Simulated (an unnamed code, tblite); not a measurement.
# The cluster C4B2: charged states by level of theory, part 2 of 2

What does removing or adding an electron cost or gain for the cluster C4B2? Each charged state is run at several levels.

unnamed code, Gaussian basis; as each input shows.

### Step 13. Relaxing the charge -1 doublet

Contents of in.yaml:

```yaml
crystal:
  periodic: [false, false, false]
  atoms:
    - {symbol: B, position_ang: [0.501107, -0.355857, -0.382221]}
    - {symbol: B, position_ang: [-2.449686, 1.723277, 1.829444]}
    - {symbol: C, position_ang: [-1.231134, 0.989366, 1.200374]}
    - {symbol: C, position_ang: [2.226630, -1.685705, -1.934024]}
    - {symbol: C, position_ang: [1.394859, -1.042866, -1.181984]}
    - {symbol: C, position_ang: [-0.441776, 0.371796, 0.468420]}
basis:
  gaussian: {orbitals: def2-SVPD}
total_charge: -1
magnetization: {spin_polarized: true, initial_magnetization: 1}
hamiltonian: {xc: r2scan, dispersion: d4}
scf: {omitted_lower_state_checks: [starts]}
output: {orbitals: {seedname: orbitals}}
relax: {f_tol: 0.02, max_steps: 100}
```

On the command line:

```
> dft run in.yaml --threads 4 --pin off --events-out ev --progress --plain --max-ram 3916MiB
```

Log:

```text
Functional definition: r2SCAN
  name "r2SCAN"
  cite "Furness, Kaplan, Ning, Perdew & Sun, J. Phys. Chem. Lett. 11, 8208 (2020) doi:10.1021/acs.jpclett.0c02405"
  cite "Furness, Kaplan, Ning, Perdew & Sun, J. Phys. Chem. Lett. 11, 9248 (2020) doi:10.1021/acs.jpclett.0c03077"
  parent r2scan
  parameter k0 = 0.174
  parameter k1 = 0.065
  parameter a1 = 4.9479
  exchange = r2scan_x(k0 = k0, k1 = k1, a1 = a1)
  correlation = r2scan_c
these checks for a lower state are left out or cut short: starts
994 factors; their error is unknown
mean field evaluation 1: about -5482.5261 eV, gradient 2.5e1 eV
mean field evaluation 2: about -5464.4245 eV, gradient 5.6e1 eV
mean field evaluation 4: about -5485.9356 eV, gradient 8.3e0 eV
mean field evaluation 8: about -5486.3758 eV, gradient 1.8e-1 eV
mean field evaluation 16: about -5486.3387 eV, gradient 5.7e-2 eV
mean field evaluation 32: about -5486.4089 eV, gradient 7.6e-6 eV
mean field -5486.40893504 eV, -201.6218095413 hartree, gradient 3.8e-9 eV, S^2 1.146123; 0 other end points of the search recorded, 0 dependent functions left out
the calculation of the forces begins
reference -5486.40895895 eV, -201.6218104197 hartree; 18, 17 occupied and 102, 103 virtual orbitals, 994 factors
relax step   1: F+E_penalty+E_count = -5486.45087564 eV  Δ(F+E_penalty+E_count) = +0.000e0 eV  max|allowed force component| = 3.072e0 eV/Å  Δτ_max = 0.0000 Å  (166 SCF iters, accepted)
these checks for a lower state are left out or cut short: starts, cluster_reference, orbital_swaps, neighbouring_geometries, increment
994 factors; their error is unknown
mean field -5486.56681906 eV, -201.6276116718 hartree, gradient 6.7e-9 eV, S^2 1.224626; 0 other end points of the search recorded, 0 dependent functions left out
the calculation of the forces begins
reference -5486.56684317 eV, -201.6276125578 hartree; 18, 17 occupied and 102, 103 virtual orbitals, 994 factors
relax step   2: F+E_penalty+E_count = -5486.60884754 eV  Δ(F+E_penalty+E_count) = -1.580e-1 eV  max|allowed force component| = 1.249e0 eV/Å  Δτ_max = 0.0351 Å  (137 SCF iters, accepted)
these checks for a lower state are left out or cut short: starts, cluster_reference, orbital_swaps, neighbouring_geometries, increment
994 factors; their error is unknown
mean field evaluation 64: about -5486.6021 eV, gradient 6.6e-5 eV
mean field -5486.60211129 eV, -201.6289086374 hartree, gradient 5.4e-9 eV, S^2 1.300126; 0 other end points of the search recorded, 0 dependent functions left out
the calculation of the forces begins
reference -5486.60213556 eV, -201.6289095294 hartree; 18, 17 occupied and 102, 103 virtual orbitals, 994 factors
relax step   3: F+E_penalty+E_count = -5486.64431347 eV  Δ(F+E_penalty+E_count) = -3.547e-2 eV  max|allowed force component| = 2.059e-1 eV/Å  Δτ_max = 0.0473 Å  (137 SCF iters, accepted)
these checks for a lower state are left out or cut short: starts, cluster_reference, orbital_swaps, neighbouring_geometries, increment
994 factors; their error is unknown
mean field -5486.60566807 eV, -201.6290393468 hartree, gradient 1.0e-8 eV, S^2 1.292599; 0 other end points of the search recorded, 0 dependent functions left out
the calculation of the forces begins
reference -5486.60569235 eV, -201.6290402391 hartree; 18, 17 occupied and 102, 103 virtual orbitals, 994 factors
relax step   4: F+E_penalty+E_count = -5486.64779627 eV  Δ(F+E_penalty+E_count) = -3.483e-3 eV  max|allowed force component| = 1.912e-1 eV/Å  Δτ_max = 0.0168 Å  (135 SCF iters, accepted)
these checks for a lower state are left out or cut short: starts, cluster_reference, orbital_swaps, neighbouring_geometries, increment
994 factors; their error is unknown
mean field evaluation 96: about -5486.6131 eV, gradient 6.4e-4 eV
mean field -5486.61311250 eV, -201.6293129243 hartree, gradient 3.9e-10 eV, S^2 1.295735; 0 other end points of the search recorded, 0 dependent functions left out
the calculation of the forces begins
reference -5486.61313681 eV, -201.6293138178 hartree; 18, 17 occupied and 102, 103 virtual orbitals, 994 factors
relax step   5: F+E_penalty+E_count = -5486.65521440 eV  Δ(F+E_penalty+E_count) = -7.418e-3 eV  max|allowed force component| = 8.397e-2 eV/Å  Δτ_max = 0.0812 Å  (179 SCF iters, accepted)
these checks for a lower state are left out or cut short: starts, cluster_reference, orbital_swaps, neighbouring_geometries, increment
994 factors; their error is unknown
mean field evaluation 128: about -5486.6135 eV, gradient 6.9e-7 eV
mean field -5486.61347504 eV, -201.6293262476 hartree, gradient 4.3e-10 eV, S^2 1.294357; 0 other end points of the search recorded, 0 dependent functions left out
the calculation of the forces begins
reference -5486.61349936 eV, -201.6293271413 hartree; 18, 17 occupied and 102, 103 virtual orbitals, 994 factors
relax step   6: F+E_penalty+E_count = -5486.65558184 eV  Δ(F+E_penalty+E_count) = -3.674e-4 eV  max|allowed force component| = 1.724e-2 eV/Å  Δτ_max = 0.0125 Å  (160 SCF iters, accepted)
these checks for a lower state are left out or cut short: starts
994 factors; their error is unknown
mean field -5486.61347504 eV, -201.6293262476 hartree, gradient 4.4e-10 eV, S^2 1.294357; 0 other end points of the search recorded, 0 dependent functions left out
the calculation of the forces begins
reference -5486.61349936 eV, -201.6293271413 hartree; 18, 17 occupied and 102, 103 virtual orbitals, 994 factors
Total energy: -5486.65560615 eV, -201.6308745374 hartree
Atom 0 at     0.467149    -0.344106    -0.384104 Å, force     0.011742    -0.005231    -0.001904 eV/Å
Atom 1 at    -2.330567     1.713420     1.908695 Å, force     0.006415    -0.003664    -0.002867 eV/Å
Atom 2 at    -1.321630     0.991610     1.127801 Å, force    -0.014805     0.013154     0.017240 eV/Å
Atom 3 at     2.256126    -1.677456    -1.890403 Å, force     0.003961    -0.001670    -0.000441 eV/Å
Atom 4 at     1.408484    -1.044945    -1.174998 Å, force    -0.001491    -0.000585    -0.002586 eV/Å
Atom 5 at    -0.479562     0.361488     0.413018 Å, force    -0.005822    -0.002005    -0.009442 eV/Å
Dipole moment:    -0.040581     0.057862     0.096999 e Å
Checks for a lower state left out: starts
```

Wall time 1.8 min (4 threads of Arm Neoverse V2, shared host).

Along the way:

| step | energy from step 1 (eV) | largest force component (eV/Å) |
| --- | --- | --- |
| 1 | 0.0000 | 3.0716 |
| 2 | -0.1580 | 1.2492 |
| 3 | -0.1934 | 0.2059 |
| 4 | -0.1969 | 0.1912 |
| 5 | -0.2043 | 0.0840 |
| 6 | -0.2047 | 0.0172 |

Close pairs (by a distance rule), those that changed most:

| bond | before (Å) | after (Å) | change (Å) |
| --- | --- | --- | --- |
| B2–C3 | 1.555 | 1.466 | -0.090 |
| B1–C6 | 1.464 | 1.425 | -0.039 |
| B1–C5 | 1.382 | 1.415 | +0.033 |
| C3–C6 | 1.241 | 1.272 | +0.031 |
| C4–C5 | 1.293 | 1.277 | -0.016 |

### Step 14. Charge -1 doublet, PBE0-D4/def2-TZVPD

Contents of in.yaml:

```yaml
crystal:
  periodic: [false, false, false]
  atoms:
    - {symbol: B, position_ang: [0.467149, -0.344106, -0.384104]}
    - {symbol: B, position_ang: [-2.330567, 1.713420, 1.908695]}
    - {symbol: C, position_ang: [-1.321630, 0.991610, 1.127801]}
    - {symbol: C, position_ang: [2.256126, -1.677456, -1.890403]}
    - {symbol: C, position_ang: [1.408484, -1.044945, -1.174998]}
    - {symbol: C, position_ang: [-0.479562, 0.361488, 0.413018]}
basis:
  gaussian: {orbitals: def2-TZVPD, initial_orbitals: start.molden}
total_charge: -1
magnetization: {spin_polarized: true, initial_magnetization: 1}
hamiltonian: {xc: pbe0, dispersion: d4}
scf: {omitted_lower_state_checks: [starts]}
output: {orbitals: {seedname: orbitals}}
```

Same command.

Log:

```text
Functional definition: PBE0
  name "PBE0"
  cite "Adamo & Barone, J. Chem. Phys. 110, 6158 (1999) doi:10.1063/1.478522"
  cite "Perdew, Burke & Ernzerhof, Phys. Rev. Lett. 77, 3865 (1996) doi:10.1103/PhysRevLett.77.3865"
  parent pbe
  parameter a = 0.25
  parameter kappa = 0.804
  parameter beta = 0.06672455060314922
  exchange = (1 - a)*pbe_x(kappa = kappa, mu = beta*pi^2/3) + a*exact_x
  correlation = pbe_c(beta = beta)
these checks for a lower state are left out or cut short: starts
1026 factors; their error is unknown
mean field evaluation 1: about -5485.5199 eV, gradient 8.0e1 eV
mean field evaluation 2: about -5488.4335 eV, gradient 2.3e0 eV
mean field evaluation 4: about -5488.5089 eV, gradient 3.3e-1 eV
mean field evaluation 8: about -5488.5127 eV, gradient 2.4e-5 eV
mean field -5488.51268152 eV, -201.6991207985 hartree, gradient 6.1e-6 eV, S^2 1.052835; 0 other end points of the search recorded, 0 dependent functions left out
reference -5488.51272020 eV, -201.6991222198 hartree; 18, 17 occupied and 204, 205 virtual orbitals, 1026 factors
Total energy: -5488.65686018 eV, -201.7044192664 hartree
Checks for a lower state left out: starts
```

It took 9 s on 4 threads of Arm Neoverse V2, shared host; peak memory 0.71 GiB.

From the report: HOMO -1.62 eV, LUMO 0.28 eV (over both spins); ⟨S²⟩ 1.053 (pure: 0.75). Doubts: spin contamination.

### Step 15. Charge -1 doublet, PBE-D4/def2-TZVPD

Changes to in.yaml since step 14:

```diff
@@ -13,3 +13,3 @@
 magnetization: {spin_polarized: true, initial_magnetization: 1}
-hamiltonian: {xc: pbe0, dispersion: d4}
+hamiltonian: {xc: pbe, dispersion: d4}
 scf: {omitted_lower_state_checks: [starts]}
```

The command is unchanged.

Log:

```text
Functional definition: PBE
  name "PBE"
  cite "Perdew, Burke & Ernzerhof, Phys. Rev. Lett. 77, 3865 (1996) doi:10.1103/PhysRevLett.77.3865"
  parent pbe
  parameter kappa = 0.804
  parameter beta = 0.06672455060314922
  exchange = pbe_x(kappa = kappa, mu = beta*pi^2/3)
  correlation = pbe_c(beta = beta)
these checks for a lower state are left out or cut short: starts
1026 factors; their error is unknown
mean field evaluation 1: about -5488.4015 eV, gradient 6.0e0 eV
mean field evaluation 2: about -5488.5253 eV, gradient 2.1e-1 eV
mean field evaluation 4: about -5488.5147 eV, gradient 1.4e-2 eV
mean field evaluation 8: about -5488.5147 eV, gradient 1.7e-5 eV
mean field -5488.51467266 eV, -201.6991939714 hartree, gradient 4.6e-6 eV, S^2 1.112973; 0 other end points of the search recorded, 0 dependent functions left out
reference -5488.51472605 eV, -201.6991959334 hartree; 18, 17 occupied and 204, 205 virtual orbitals, 1026 factors
Total energy: -5488.68488654 eV, -201.7054492160 hartree
Checks for a lower state left out: starts
```

Wall time 6.5 s (4 threads of Arm Neoverse V2, shared host).

HOMO -0.78 eV, LUMO -0.48 eV (over both spins); ⟨S²⟩ 1.113 (pure: 0.75). Doubts: spin contamination.

### Step 16. Adiabatic electron affinity

Starting state less charged state (positive: the electron is bound), singlet to doublet; the starting state's energies are those of its earlier runs.

| level | adiabatic electron affinity (eV) | time |
| --- | --- | --- |
| PBE-D4/def2-TZVPD† | +3.21 | 8.1 s |
| PBE0-D4/def2-TZVPD† | +3.19 | 11 s |

Times add the two runs; a level without a time comes out of a correlated run. † marks a level with a doubtful state (flagged, unstable, out of aufbau order, or strongly spin-contaminated); such levels are left out of the summary.

### Step 17. Summary of results

The summary covers parts 1 to 2.

| quantity | value |
| --- | --- |
| vertical ionisation energy, functionals in def2-TZVP | 9.15 (PBE-D4) to 9.39 eV (PBE0-D4) |
| vertical electron affinity, functionals in def2-TZVPD | 3.03 (PBE0-D4) to 3.05 eV (PBE-D4) |

In words: The vertical ionisation energy spans 9.15 to 9.39 eV over the functionals. −ε(HOMO) misses the level's own difference by -1.83 eV at best (PBE0-D4) and -2.88 eV at worst (PBE-D4). The vertical electron affinity spans 3.03 to 3.05 eV over the functionals. −ε(LUMO) misses the level's own difference by +1.67 eV at best (PBE0-D4) and +2.45 eV at worst (PBE-D4).
